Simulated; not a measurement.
# Zr⁺ in [Kr] 4d2 5s1: an all-electron calculation

What are the levels of the zirconium ion Zr+, how large are its shells, and how does its energy divide?

Program: a radial shooting solver on a logarithmic mesh, Libxc functionals. Level of theory: scalar-relativistic Kohn-Sham, revPBE, spin-polarised, spherical densities, point nucleus; open shells are filled with parallel spins first. These are calculated values, not measurements, unless marked.

**Experimental background.**

NIST reports: ionisation energy of Zr⁺ 13.13 eV.

The runs below are set against these values where they give the same quantity.

### 1 The atom as given

```
element       : zirconium (Z = 40)
charge        : +1
electrons     : 39
configuration : [Kr] 4d2 5s1
```

The outer shells:

Zr⁺
```
[Kr] core
4d [↑ ][↑ ][  ][  ][  ]
5s [↑ ]
```

In the logs a row gives level, spin channel, occupation and eigenvalue; Etot, Ekin, Encl (electron-nucleus), Eh (Hartree) and Exc are energies, all in hartree; err is the last residual, it the number of iterations.

### 2 Self-consistent calculation

Input:

```text
Z 40
configuration [Kr] 4d2 5s1
relativity scalar-relativistic
functional pbe_r,pbe
spin polarised
nucleus point
c 137.035999084
```

Command:

```bash
python run_ks.py task.json out
```

All runs below come from this command, one after another.

Standard output:

```text
1s      1   1.0000        -655.33592620
2s      1   1.0000         -91.01184743
2p      1   3.0000         -81.17451189
3s      1   1.0000         -15.11877608
3p      1   3.0000         -11.91452946
3d      1   5.0000          -6.66040876
4s      1   1.0000          -2.26022115
4p      1   3.0000          -1.45425950
4d      1   2.0000          -0.39024581
5s      1   1.0000          -0.38530384
1s      2   1.0000        -655.33558189
2s      2   1.0000         -91.00578893
2p      2   3.0000         -81.17002748
3s      2   1.0000         -15.11518338
3p      2   3.0000         -11.91055192
3d      2   5.0000          -6.65441841
4s      2   1.0000          -2.21997120
4p      2   3.0000          -1.40585254
4d      2   0.0000          -0.32375111
5s      2   0.0000          -0.31652090
Etot -3598.5111613469667
Ekin 3700.112143927038
Encl -8655.217783648726
Eh 1470.5835648723764
Exc -113.98908649765401
err 2.836738215299989e-09
it 14
```

Residual by iteration: 4.4e+00, 2.2e+00, 4.7e-01, 1.2e-01, 1.2e-02, 1.2e-03, 5.1e-05, 1.5e-04, 1.0e-05, 8.2e-06, 7.9e-07, 2.9e-08, 2.8e-09, 2.8e-09.

### 3 Orbitals and density

Radial moments (bohr):

```tsv
level	occupation	energy (eV)	<r>	outermost maximum (interpolated)	90 % within	nodes
1s up	1	-17832.6	0.03706	0.0241	0.0664	0
1s down	1	-17832.6	0.03706	0.0241	0.0664	0
2s up	1	-2476.6	0.1626	0.137	0.251	1
2s down	1	-2476.4	0.1626	0.137	0.251	1
2p up	3	-2208.9	0.1417	0.109	0.231	0
2p down	3	-2208.7	0.1417	0.109	0.231	0
3s up	1	-411.40	0.4583	0.408	0.678	2
3s down	1	-411.31	0.4583	0.408	0.678	2
3p up	3	-324.21	0.4620	0.402	0.700	1
3p down	3	-324.10	0.4620	0.402	0.700	1
3d up	5	-181.24	0.4525	0.348	0.728	0
3d down	5	-181.08	0.4524	0.348	0.727	0
4s up	1	-61.504	1.217	1.08	1.78	3
4s down	1	-60.408	1.210	1.08	1.76	3
4p up	3	-39.572	1.374	1.18	2.04	2
4p down	3	-38.255	1.361	1.18	2.02	2
4d up	2	-10.619	2.130	1.59	3.41	1
5s up	1	-10.485	3.365	2.97	4.90	4
4d down	0	-8.810	2.107	1.56	3.39	1
```

The radial density on a logarithmic grid:

```tsv
r (bohr)	4πr²ρ (e/bohr)
0.00125	1.058
0.00193	2.289
0.00298	4.811
0.00458	9.663
0.00706	18.11
0.0109	30.53
0.0168	43.89
0.0258	50.34
0.0397	45.37
0.0612	43.52
0.0943	57.96
0.144	56.46
0.222	37.42
0.342	45.25
0.527	30.79
0.811	10.45
1.25	8.702
1.92	3.402
2.96	0.9507
4.57	0.2173
7.03	0.01132
```

Electron localisation function: r (bohr), ELF and a bar.

```
  0.00125  1.00 ##############################
  0.00193  1.00 ##############################
  0.00298  1.00 ##############################
  0.00458  1.00 ##############################
  0.00706  1.00 ##############################
   0.0109  1.00 ##############################
   0.0168  0.99 ##############################
   0.0258  0.93 ############################
   0.0397  0.56 #################
   0.0612  0.32 #########
   0.0943  0.68 ####################
    0.144  0.72 ######################
    0.222  0.27 ########
    0.342  0.68 ####################
    0.527  0.70 #####################
    0.811  0.19 ######
     1.25  0.77 #######################
     1.92  0.47 ##############
     2.96  0.34 ##########
     4.57  0.44 #############
     7.03  0.08 ##
```

Radial Coulomb (F) and exchange (G) integrals, eV:

```tsv
integral	shells	value
F0	5s, 5s	7.283
F0	5s, 4d	8.480
G2	5s, 4d	2.248
F0	5s, 4p	9.108
G1	5s, 4p	0.688
F0	5s, 4s	9.225
G0	5s, 4s	0.427
F0	4d, 4d	11.641
F2	4d, 4d	5.718
F4	4d, 4d	3.680
```

X-ray form factor f at sin θ/λ (1/Å): 0.05: 38.22, 0.15: 33.86, 0.25: 29.17, 0.4: 23.60, 0.6: 18.68, 1: 11.89, 1.5: 7.25.

### 4 Summary of results

| quantity | value |
| --- | --- |
| total energy | -3598.51116 hartree |
| exchange-correlation share of it | 3.17 % |
| −T/E | 1.0282 |
| highest occupied level | 5s up, -10.485 eV |
| most extended occupied level | 5s up, <r> = 3.37 bohr |
| radius at density 0.001 e/bohr³ | 4.44 bohr |
| maxima of the radial density | 3 |
| ionisation energy, NIST | 13.130 (exp.) eV |

**Reading.** The radial density shows 3 maxima for 5 occupied principal shells; where shells overlap, one shows as a shoulder or not at all. −T/E is 1.028: with relativity the kinetic term as defined here no longer equals −E. The top level binds by 10.485 eV, 80 % of the NIST ionisation energy of 13.130 eV; the potential of a semilocal functional falls off too fast, so its top eigenvalue is too shallow. Open shells are spherical and high-spin; term and fine-structure splittings are not resolved.

The run behind this needed 0.19 s on one thread (processor not recorded).
